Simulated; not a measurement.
# AlGaN2: the cost of one run

Program: an electronic-structure code. Level of theory: DFT r2SCAN, scalar-relativistic, plane waves, PAW. These are calculated values, not measurements.

1 further run of the same task is left out (set aside as unsound or not needed). Runs told in other sessions of the task aren't counted.

**1. The system as given**

Symmetry: P-4m2, No. 115, tetragonal system. The conventional cell has a = 3.139 Å, b = 3.139 Å, c = 4.422 Å, α = 90.00°, β = 90.00°, γ = 90.00°. Al (site symmetry -4m2) has 4 N at 1.89 Å in its first shell of neighbours. Ga (site symmetry -4m2) has 4 N at 1.95 Å in its first shell of neighbours. N (site symmetry 2mm) has 2 Al at 1.89 Å and 2 Ga at 1.95 Å in its first shell of neighbours.

Structure file:

```
CELL_PARAMETERS angstrom
3.13853 0.00000 0.00000
0.00000 3.13853 0.00000
0.00000 0.00000 4.42236
ATOMIC_POSITIONS crystal
Al 0.50000 0.50000 0.50000
Ga 0.00000 0.00000 0.00000
N 0.50000 0.00000 0.73908
N 0.00000 0.50000 0.26092
```

It goes back to an entry of the Materials Project, which need not be the stable form.

This cell was relaxed beforehand with the same method: volume 10.89 Å³/atom, gap on the mesh 3.37 eV.

**2. The reference cell**

Reference values: F = -5104.8080 eV; pressure 0.01 GPa; largest force 0.000 eV/Å; gap on the mesh 3.37 eV. It was computed beforehand with the settings of the runs below.

**3. Next: one atom moved over a plane**

Atom 3 (N) is moved by p along (0.000, 1.000, 0.000) and q along (0.000, 0.000, 1.000) (Å), all else fixed; its images in the other cells move with it. Points alike by symmetry are run once.

**4. p = -0.200, q = -0.200**

input.yaml

```yaml
crystal:
  lattice:
    - [3.13852642, 0.0, 0.0]
    - [0.0, 3.13852642, 0.0]
    - [0.0, 0.0, 4.4223567276]
  atoms:
    - { symbol: Al, position: [0.5, 0.5, 0.5] }
    - { symbol: Ga, position: [0.0, 0.0, 0.0] }
    - { symbol: "N", position: [0.5, -0.0637241728, 0.6938584154] }
    - { symbol: "N", position: [0.0, 0.5, 0.2609168295] }
basis:
  ecutwfc: 500
kpoints:
  mp_grid: { grid: [8, 8, 6] }
hamiltonian:
  xc: r2scan
scf:
  occupations: { method: gaussian, width: 0.05 }
output:
  forces: true
  stress: true
  eigenvalues: true
  write_density: true
  write_potential: true
  elf: true
  volumetric_format: npy
```

On the command line:

```sh
$ dft run input.yaml --threads 2 --pin off --max-ram 5120MiB --backend cpu --events-out ev --progress --plain --runs-dir out
```

**Question.** How long does this run take on 2 threads of Intel Xeon Platinum 8259CL at 2.50GHz (Skylake/Cascade Lake), shared host, and how much memory does it need?

About 15 s, with a peak of 0.58 GiB.
